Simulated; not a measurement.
# C on a Re(100) slab cut from the Fm-3m phase: a line through a two-coordinate scan

Aim: follow the energy of C on a Re(100) slab cut from the Fm-3m phase (3 atoms of substrate and one adsorbate in a 1 × 1 cell) along one coordinate, height of C4 above the plane of Re3, with the other held at position of C4 along the first surface vector, from above Re3 = 1.38 Å.

Program: an electronic-structure code. Level of theory: DFT PBE, scalar-relativistic, plane waves, PAW. These are calculated values, not measurements.

1 further run of the same task is left out (set aside as unsound or not needed).

**1. The starting structure**

Symmetry: Pmm2, No. 25, orthorhombic system. The conventional cell has a = 2.769 Å, b = 2.769 Å, c = 20.724 Å, α = 90.00°, β = 90.00°, γ = 90.00°. Around Re (site symmetry mm2) lie 8 Re at 2.70 to 2.77 Å. Re (site symmetry mm2) is surrounded by 12 Re at 2.70 to 2.77 Å. Around Re (site symmetry mm2) lie 2 C at 1.93 Å. Around C (site symmetry mm2) lie 2 Re at 1.93 Å.

As a file:

```
CELL_PARAMETERS angstrom
2.76864 0.00000 0.00000
0.00000 2.76864 0.00000
0.00000 0.00000 20.72390
ATOMIC_POSITIONS crystal
Re 0.50000 0.50000 0.19301
Re 0.00000 0.00000 0.28285
Re 0.50000 0.50000 0.37270
C 0.00000 0.50000 0.43785
```

This is the geometry of the first run shown, built on a cell relaxed beforehand with the same method.

**2. The scan**

Atoms count from 1 in the order of the input.

C is moved along a line over the surface and along the normal, above a rigid substrate.

- position of C4 along the first surface vector, from above Re3: 6 values from 0.00 to 2.31 Å, periodic
- height of C4 above the plane of Re3: 7 values from 1.35 to 4.03 Å

Nothing else is relaxed. Points are written as (first, second).

**3. Grid point (1.38 Å, 1.35 Å)**

The cell repeats along c, and a dipole correction in the vacuum removes the field between the copies.

File input.yaml:

```yaml
crystal:
  lattice:
    - [2.7686392938, 0.0, 0.0]
    - [0.0, 2.7686392938, 0.0]
    - [0.0, 0.0, 20.7239015971]
  atoms:
    - { symbol: Re, position: [0.5, 0.5, 0.1930138483] }
    - { symbol: Re, position: [0.0, 0.0, 0.2828469513] }
    - { symbol: Re, position: [0.5, 0.5, 0.3727049929] }
    - { symbol: C, position: [1.0, 0.5, 0.4378471667], spin: 2.0 }
basis:
  ecutwfc: 420
kpoints:
  mp_grid: { grid: [10, 10, 1] }
hamiltonian:
  xc: pbe
scf:
  occupations: { method: gaussian, width: 0.1 }
output:
  forces: true
  eigenvalues: true
  populations: true
magnetization:
  spin_polarized: true
efield:
  axis: 3
  dipole_correction: true
  ramp_width: 0.04
```

On the command line:

```
dft run input.yaml --threads 1 --pin off --max-ram 3072MiB --backend cpu --events-out ev --progress --plain --runs-dir out
```

Log, cut to the lines that bear on the results:

```text
Warning: RAYON_NUM_THREADS=1 ignored (pool sized by the plan → 1); use --threads N
[...]
Pseudopotentials: kind: paw
Pseudopotential: Re, paw, valence charge 15, recommended cutoff 420 eV (normal), Re.paw
Pseudopotential: C, paw, valence charge 4, recommended cutoff 420 eV (normal), C.paw
Functional definition: PBE
[...]
Crystal: 4 atoms, lattice volume = 158.856 Å³
Basis set: ecut = 420 eV, 3153 PW (Γ), exchange–correlation on 40×40×288 points (8 copies of the dense FFT grid, shifted against one another)
Bands: 31, of which v1, the nominal top of the filled ones, is band 25 counted from 1 (24 counted from 0)
Symmetry: 4 space group operations
k-points: 36 of 100
[...]
Starting moments: Σ|m| = 2 μB on 1 of 4 sites
[...]
SCF iter   1: F=—  HF=-32849.663307 eV  |F-HF|=—  |Δ(HF+E_count)|=         —  Δρ=3.32e-2 (↑2.69e-2 ↓3.32e-2)  dr2=1.21e1  dr2_m=7.12e-1  M=0.447 μB ∫|m|=0.525 μB  β_m=0.39  ethr=3.10e-3  p=-0.000 e·Å  D=-3.22e-7 V/Å  ΔV_dip=0.00 eV  dr2_dipole=1.40e0  V_vac-E_F(+/−)=6.98/6.98 eV  [...]
spin=Collinear: LDOS preconditioning applied to the charge; magnetization (m = ρ↑ − ρ↓) channel mixes plain (no charge-response kernel on spin).
[...]
density mixer auto → msr1: a metal under ldos (density of states about μ 1.94 of a free-electron gas's, 14 screened modes)
[...]
SCF iter  19: F=-32849.564143 eV  HF=-32849.564143 eV  |F-HF|=2.54e-9  |Δ(HF+E_count)|=   1.04e-8  Δρ=2.68e-7 (↑2.32e-7 ↓2.68e-7)  dr2=7.49e-10  dr2_m=5.98e-12  M=-0.000 μB ∫|m|=0.000 μB  ethr=6.82e-12  p=-0.069 e·Å  D=-7.83e-2 V/Å  ΔV_dip=1.62 eV  dr2_dipole=6.00e-11  [...]
WARN: the starting moments were not kept: the SCF closed with an absolute magnetisation of 4.7e-5 μB, where they sum to 2 μB in size (1 site). That is at most 0.1 of that sum. Measured as dr2_m measures the in/out step, that magnetisation stands 3.8e-10 eV from none, at or under the [...]
SCF converged after 19 iterations
Magnetization: -0.0000 μB (24.5000 up, 24.5000 down)
Absolute magnetization: 0.0000 μB (∫|ρ↑−ρ↓|, with the PAW one-centre terms)
Spin contamination: 0.0000 ħ² per cell (⟨S²⟩ above its minimum at these occupations)
Per-site moments (μB) at R_I (Å): [(-1.3739083477003601e-5, 1.1144052477817983), (-2.242587496273742e-6, 1.1144052477817983), (-2.0635174335100666e-6, 0.7976134051929015), (-1.3375290290547295e-5, 0.7976134051929015)]
Free energy (F): -32849.564143 eV
[...]
E sigma→0 (E₀):  -32849.551598 eV
Entropy (-TS):   -0.025091 eV (-6.273 meV/atom)
Fermi energy:    3.386428 eV
Dipole field:    D = -0.078303 V/Å  (p = -0.068742 e·Å, saw-weighted, corrected)
Work function:   Φ+ = 6.4046 eV   Φ− = 4.7819 eV
Levels:          The Fermi level and band energies are counted from a zero that moves with the ramp; work functions are not
[...]
--- Forces (eV/Å), atoms counted from 1 ---
  atom   1  Re     0.00000000     0.00000000     0.27105840
  atom   2  Re     0.00000000     0.00000000    -1.53921231
  atom   3  Re     0.00000000     0.00000000     1.76912957
  atom   4  C      0.00000000     0.00000000    -0.50098592
[...]
--- Band table (eV; the first three rows and the last of 72) ---
[...]
--- Löwdin populations: 4 sites ---
  site symbol       q [e]    m [muB]
     0     Re     14.9107    -0.0000
     1     Re     14.7870    -0.0000
     2     Re     14.5379    -0.0000
     3      C      4.3217    -0.0000
  spilling = 0.009038 (of n_electrons = 49.000000)
```

It took 37 s on 1 thread of Intel Xeon Platinum 8488C (Sapphire Rapids), shared host; peak memory 0.59 GiB.

This gives work function 6.40 eV (top face), 4.78 eV (bottom face); dipole along +c -0.069 e·Å per cell.

**4. Point (1.38 Å, 1.71 Å)**

Changes to input.yaml since step 3:

```diff
@@ -9,3 +9,3 @@
     - { symbol: Re, position: [0.5, 0.5, 0.3727049929] }
-    - { symbol: C, position: [1.0, 0.5, 0.4378471667], spin: 2.0 }
+    - { symbol: C, position: [1.0, 0.5, 0.455218413], spin: 2.0 }
 basis:
```

On the command line:

```
dft run input.yaml --threads 1 --pin off --max-ram 3072MiB --backend cpu --events-out ev --progress --plain --runs-dir out
```

Log, cut to the lines that bear on the results:

```text
[...]
WARN: the starting moments were not kept: the SCF closed with an absolute magnetisation of 4.9e-5 μB, where they sum to 2 μB in size (1 site). That is at most 0.1 of that sum. Measured as dr2_m measures the in/out step, that magnetisation stands 2.6e-10 eV from none, at or under the [...]
SCF converged after 16 iterations
Magnetization: 0.0000 μB (24.5000 up, 24.5000 down)
Absolute magnetization: 0.0000 μB (∫|ρ↑−ρ↓|, with the PAW one-centre terms)
Spin contamination: 0.0000 ħ² per cell (⟨S²⟩ above its minimum at these occupations)
Per-site moments (μB) at R_I (Å): [(2.213670871301111e-5, 1.1144052477817983), (-4.232382752139487e-6, 1.1144052477817983), (8.076539010795142e-6, 0.9075413315569091), (1.482120118977621e-6, 0.9075413315569091)]
Free energy (F): -32848.798318 eV
[...]
E sigma→0 (E₀):  -32848.786135 eV
Entropy (-TS):   -0.024365 eV (-6.091 meV/atom)
Fermi energy:    3.228270 eV
Dipole field:    D = -0.100104 V/Å  (p = -0.087880 e·Å, saw-weighted, corrected)
Work function:   Φ+ = 6.9464 eV   Φ− = 4.8718 eV
Levels:          The Fermi level and band energies are counted from a zero that moves with the ramp; work functions are not
[...]
--- Forces (eV/Å), atoms counted from 1 ---
  atom   1  Re     0.00000000     0.00000000     0.05439289
  atom   2  Re     0.00000000     0.00000000    -0.26407790
  atom   3  Re     0.00000000     0.00000000     2.84385272
  atom   4  C      0.00000000     0.00000000    -2.63416090
[...]
--- Band table (eV; the first three rows and the last of 72) ---
[...]
--- Löwdin populations: 4 sites ---
  site symbol       q [e]    m [muB]
     0     Re     14.9145     0.0000
     1     Re     14.7594    -0.0000
     2     Re     14.5820     0.0000
     3      C      4.2933     0.0000
  spilling = 0.009200 (of n_electrons = 49.000000)
```

Run time: 31 s. Hardware: 1 thread of Intel Xeon Platinum 8488C (Sapphire Rapids), shared host; peak memory 0.58 GiB.

Read from this run: work function 6.95 eV (top face), 4.87 eV (bottom face); dipole along +c -0.088 e·Å per cell.

**5. Point (1.38 Å, 2.07 Å)**

Changes to input.yaml since step 4:

```diff
@@ -9,3 +9,3 @@
     - { symbol: Re, position: [0.5, 0.5, 0.3727049929] }
-    - { symbol: C, position: [1.0, 0.5, 0.455218413], spin: 2.0 }
+    - { symbol: C, position: [1.0, 0.5, 0.4725896594], spin: 2.0 }
 basis:
```

On the command line:

```
dft run input.yaml --threads 1 --pin off --max-ram 3072MiB --backend cpu --events-out ev --progress --plain --runs-dir out
```

Log, cut to the lines that bear on the results:

```text
[...]
WARN: the starting moments were not kept: the SCF closed with an absolute magnetisation of 7.5e-6 μB, where they sum to 2 μB in size (1 site). That is at most 0.1 of that sum. Measured as dr2_m measures the in/out step, that magnetisation stands 7.7e-12 eV from none, at or under the [...]
SCF converged after 16 iterations
Magnetization: -0.0000 μB (24.5000 up, 24.5000 down)
Absolute magnetization: 0.0000 μB (∫|ρ↑−ρ↓|, with the PAW one-centre terms)
Spin contamination: 0.0000 ħ² per cell (⟨S²⟩ above its minimum at these occupations)
Per-site moments (μB) at R_I (Å): [(-1.8048149778535965e-6, 1.1144052477817983), (-2.180780986308489e-7, 1.1144052477817983), (5.030365044230888e-7, 1.0272194965171597), (-8.799514688588732e-7, 1.0272194965171597)]
Free energy (F): -32847.798067 eV
[...]
E sigma→0 (E₀):  -32847.792249 eV
Entropy (-TS):   -0.011636 eV (-2.909 meV/atom)
Fermi energy:    3.237096 eV
Dipole field:    D = -0.118828 V/Å  (p = -0.104318 e·Å, saw-weighted, corrected)
Work function:   Φ+ = 7.1392 eV   Φ− = 4.6766 eV
Levels:          The Fermi level and band energies are counted from a zero that moves with the ramp; work functions are not
[...]
--- Forces (eV/Å), atoms counted from 1 ---
  atom   1  Re     0.00000000     0.00000000     0.14259913
  atom   2  Re     0.00000000     0.00000000    -0.22348721
  atom   3  Re     0.00000000     0.00000000     3.06227057
  atom   4  C      0.00000000     0.00000000    -2.98138295
[...]
--- Band table (eV; the first three rows and the last of 72) ---
[...]
--- Löwdin populations: 4 sites ---
  site symbol       q [e]    m [muB]
     0     Re     14.9174    -0.0000
     1     Re     14.7494    -0.0000
     2     Re     14.6205     0.0000
     3      C      4.2587    -0.0000
  spilling = 0.009265 (of n_electrons = 49.000000)
```

Wall time 30 s (1 thread of Intel Xeon Platinum 8488C (Sapphire Rapids), shared host); peak memory 0.58 GiB.

This gives work function 7.14 eV (top face), 4.68 eV (bottom face); dipole along +c -0.104 e·Å per cell.

**6. Point (1.38 Å, 2.43 Å)**

Changes to input.yaml since step 5:

```diff
@@ -9,3 +9,3 @@
     - { symbol: Re, position: [0.5, 0.5, 0.3727049929] }
-    - { symbol: C, position: [1.0, 0.5, 0.4725896594], spin: 2.0 }
+    - { symbol: C, position: [1.0, 0.5, 0.4899609057], spin: 2.0 }
 basis:
```

On the command line:

```
dft run input.yaml --threads 1 --pin off --max-ram 3072MiB --backend cpu --events-out ev --progress --plain --runs-dir out
```

Log, cut to the lines that bear on the results:

```text
[...]
WARN: the starting moments were not kept: the SCF closed with an absolute magnetisation of 1.9e-5 μB, where they sum to 2 μB in size (1 site). That is at most 0.1 of that sum. Measured as dr2_m measures the in/out step, that magnetisation stands 3.7e-11 eV from none, at or under the [...]
SCF converged after 16 iterations
Magnetization: -0.0000 μB (24.5000 up, 24.5000 down)
Absolute magnetization: 0.0000 μB (∫|ρ↑−ρ↓|, with the PAW one-centre terms)
Spin contamination: 0.0000 ħ² per cell (⟨S²⟩ above its minimum at these occupations)
Per-site moments (μB) at R_I (Å): [(-4.423960180041462e-6, 1.1144052477817983), (-1.3293981918242482e-6, 1.1144052477817983), (6.129976271161519e-6, 1.1145521701504897), (-3.2936190616181783e-6, 1.1420637086925)]
Free energy (F): -32846.726138 eV
[...]
E sigma→0 (E₀):  -32846.721462 eV
Entropy (-TS):   -0.009351 eV (-2.338 meV/atom)
Fermi energy:    3.419395 eV
Dipole field:    D = -0.098100 V/Å  (p = -0.086122 e·Å, saw-weighted, corrected)
Work function:   Φ+ = 6.6830 eV   Φ− = 4.6500 eV
Levels:          The Fermi level and band energies are counted from a zero that moves with the ramp; work functions are not
[...]
--- Forces (eV/Å), atoms counted from 1 ---
  atom   1  Re     0.00000000     0.00000000     0.09129392
  atom   2  Re     0.00000000     0.00000000    -0.08034977
  atom   3  Re     0.00000000     0.00000000     2.81184320
  atom   4  C      0.00000000     0.00000000    -2.82277311
[...]
--- Band table (eV; the first three rows and the last of 72) ---
[...]
--- Löwdin populations: 4 sites ---
  site symbol       q [e]    m [muB]
     0     Re     14.9263    -0.0000
     1     Re     14.7396    -0.0000
     2     Re     14.6831     0.0000
     3      C      4.2119    -0.0000
  spilling = 0.008960 (of n_electrons = 49.000000)
```

Wall time 28 s (1 thread of Intel Xeon Platinum 8488C (Sapphire Rapids), shared host); peak memory 0.58 GiB.

From the log: work function 6.68 eV (top face), 4.65 eV (bottom face); dipole along +c -0.086 e·Å per cell.

**7. A run with other settings**

Changes to input.yaml since step 6:

```diff
@@ -11,3 +11,3 @@
 basis:
-  ecutwfc: 420
+  ecutwfc: "20 eV"
 kpoints:
@@ -18,2 +18,3 @@
   occupations: { method: gaussian, width: 0.1 }
+  max_iter: 75
 output:
@@ -21,3 +22,2 @@
   eigenvalues: true
-  populations: true
 magnetization:
```

On the command line:

```
dft run input.yaml --threads 1 --pin off --max-ram 3072MiB --backend cpu --events-out ev --progress --plain --runs-dir out
```

Log:

```text
Error: inconsistent input (basis.ecutwfc, kpoints): the smallest per-k basis holds n_pw = 24 plane waves (k-point 1, counted from 0 among those solved) but the deck needs at least 26 band(s) per channel, and no run solves more bands than the smallest per-k basis has plane waves; raise basis.ecutwfc until the smallest per-k basis, which caps the automatic band count, holds at least 26 plane waves
```

Wall time 0.05 s (1 thread of Intel Xeon Platinum 8488C (Sapphire Rapids), shared host); peak memory 0.091 GiB.

**8. Reading the log**

Nothing was computed: the input was turned down at the start. Its message: «inconsistent input (basis.ecutwfc, kpoints): the smallest per-k basis holds n_pw = 24 plane waves (k-point 1, counted from 0 among those solved) but the deck needs at least 26 band(s) per channel ...»

Look at the input: basis.ecutwfc is 20 eV. The basis cutoff is far too low: the plane waves can't represent the orbitals near the cores. At this value the smallest basis holds 24 plane waves, fewer than the 26 bands to be solved.

What to do: set basis.ecutwfc to 420.

**9. The run at (1.38 Å, 2.83 Å)**

Changes to input.yaml since step 6:

```diff
@@ -9,3 +9,3 @@
     - { symbol: Re, position: [0.5, 0.5, 0.3727049929] }
-    - { symbol: C, position: [1.0, 0.5, 0.4899609057], spin: 2.0 }
+    - { symbol: C, position: [1.0, 0.5, 0.5092622906], spin: 2.0 }
 basis:
```

On the command line:

```
dft run input.yaml --threads 1 --pin off --max-ram 3072MiB --backend cpu --events-out ev --progress --plain --runs-dir out
```

Log, cut to the lines that bear on the results:

```text
Warning: RAYON_NUM_THREADS=1 ignored (pool sized by the plan → 1); use --threads N
[...]
Pseudopotentials: kind: paw
Pseudopotential: Re, paw, valence charge 15, recommended cutoff 420 eV (normal), Re.paw
Pseudopotential: C, paw, valence charge 4, recommended cutoff 420 eV (normal), C.paw
Functional definition: PBE
[...]
Crystal: 4 atoms, lattice volume = 158.856 Å³
Basis set: ecut = 420 eV, 3153 PW (Γ), exchange–correlation on 40×40×288 points (8 copies of the dense FFT grid, shifted against one another)
Bands: 31, of which v1, the nominal top of the filled ones, is band 25 counted from 1 (24 counted from 0)
Symmetry: 4 space group operations
k-points: 36 of 100
[...]
Starting moments: Σ|m| = 2 μB on 1 of 4 sites
[...]
SCF iter   1: F=—  HF=-32847.161917 eV  |F-HF|=—  |Δ(HF+E_count)|=         —  Δρ=2.79e-2 (↑2.79e-2 ↓1.96e-2)  dr2=1.22e1  dr2_m=3.09e-1  M=0.827 μB ∫|m|=1.170 μB  β_m=0.51  ethr=3.10e-3  p=0.000 e·Å  D=3.18e-7 V/Å  ΔV_dip=-0.00 eV  dr2_dipole=1.17e-1  V_vac-E_F(+/−)=6.76/6.76 eV  [...]
WARN: the starting moments were not kept: the SCF closed with an absolute magnetisation of 2.1e-5 μB, where they sum to 2 μB in size (1 site). That is at most 0.1 of that sum. Measured as dr2_m measures the in/out step, that magnetisation stands 5.1e-11 eV from none, at or under the [...]
Per-site moments (μB) at R_I (Å): [(-7.587498060343924e-6, 1.1144052477817983), (2.5356088702807543e-6, 1.1144052477817983), (-1.910609578362312e-6, 1.1145521701504897), (5.026772116497277e-6, 1.1420637086925)]
Free energy (F): -32845.765576 eV
[...]
E sigma→0 (E₀):  -32845.756805 eV
Entropy (-TS):   -0.017542 eV (-4.385 meV/atom)
Fermi energy:    3.578608 eV
Dipole field:    D = -0.075323 V/Å  (p = -0.066125 e·Å, saw-weighted, corrected)
Work function:   Φ+ = 6.2309 eV   Φ− = 4.6699 eV
Levels:          The Fermi level and band energies are counted from a zero that moves with the ramp; work functions are not
[...]
--- Forces (eV/Å), atoms counted from 1 ---
  atom   1  Re     0.00000000     0.00000000    -0.00372188
  atom   2  Re     0.00000000     0.00000000     0.08110459
  atom   3  Re     0.00000000     0.00000000     1.84178737
  atom   4  C      0.00000000     0.00000000    -1.91917767
[...]
--- Band table (eV; the first three rows and the last of 72) ---
[...]
--- Löwdin populations: 4 sites ---
  site symbol       q [e]    m [muB]
     0     Re     14.9336    -0.0000
     1     Re     14.7244     0.0000
     2     Re     14.7619    -0.0000
     3      C      4.1556     0.0000
  spilling = 0.008664 (of n_electrons = 49.000000)
```

It took 31 s on 1 thread of Intel Xeon Platinum 8488C (Sapphire Rapids), shared host; peak memory 0.58 GiB.

From the log: work function 6.23 eV (top face), 4.67 eV (bottom face); dipole along +c -0.066 e·Å per cell.

**10. Point (1.38 Å, 3.33 Å)**

Changes to input.yaml since step 9:

```diff
@@ -9,3 +9,3 @@
     - { symbol: Re, position: [0.5, 0.5, 0.3727049929] }
-    - { symbol: C, position: [1.0, 0.5, 0.5092622906], spin: 2.0 }
+    - { symbol: C, position: [1.0, 0.5, 0.5333890216], spin: 2.0 }
 basis:
```

On the command line:

```
dft run input.yaml --threads 1 --pin off --max-ram 3072MiB --backend cpu --events-out ev --progress --plain --runs-dir out
```

Log, cut to the lines that bear on the results:

```text
Warning: RAYON_NUM_THREADS=1 ignored (pool sized by the plan → 1); use --threads N
[...]
Pseudopotentials: kind: paw
Pseudopotential: Re, paw, valence charge 15, recommended cutoff 420 eV (normal), Re.paw
Pseudopotential: C, paw, valence charge 4, recommended cutoff 420 eV (normal), C.paw
Functional definition: PBE
[...]
Crystal: 4 atoms, lattice volume = 158.856 Å³
Basis set: ecut = 420 eV, 3153 PW (Γ), exchange–correlation on 40×40×288 points (8 copies of the dense FFT grid, shifted against one another)
Bands: 31, of which v1, the nominal top of the filled ones, is band 25 counted from 1 (24 counted from 0)
Symmetry: 4 space group operations
k-points: 36 of 100
[...]
Starting moments: Σ|m| = 2 μB on 1 of 4 sites
[...]
Free energy (F): -32845.077053 eV
[...]
E sigma→0 (E₀):  -32845.065168 eV
Entropy (-TS):   -0.023771 eV (-5.943 meV/atom)
Fermi energy:    3.630285 eV
Dipole field:    D = -0.062139 V/Å  (p = -0.054552 e·Å, saw-weighted, corrected)
Work function:   Φ+ = 6.0222 eV   Φ− = 4.7344 eV
Levels:          The Fermi level and band energies are counted from a zero that moves with the ramp; work functions are not
[...]
--- Forces (eV/Å), atoms counted from 1 ---
  atom   1  Re     0.00000000     0.00000000    -0.12122533
  atom   2  Re     0.00000000     0.00000000     0.19907406
  atom   3  Re     0.00000000     0.00000000     0.82645031
  atom   4  C      0.00000000     0.00000000    -0.90430129
[...]
--- Band table (eV; the first three rows and the last of 72) ---
[...]
--- Löwdin populations: 4 sites ---
  site symbol       q [e]    m [muB]
     0     Re     14.9373     0.0647
     1     Re     14.7114    -0.0162
     2     Re     14.8354     0.0820
     3      C      4.0982    -0.4142
  spilling = 0.008524 (of n_electrons = 49.000000)
```

Run time: 37 s. Hardware: 1 thread of Intel Xeon Platinum 8488C (Sapphire Rapids), shared host; peak memory 0.58 GiB.

From the log: work function 6.02 eV (top face), 4.73 eV (bottom face); dipole along +c -0.055 e·Å per cell.

[end of part 1 of 2]
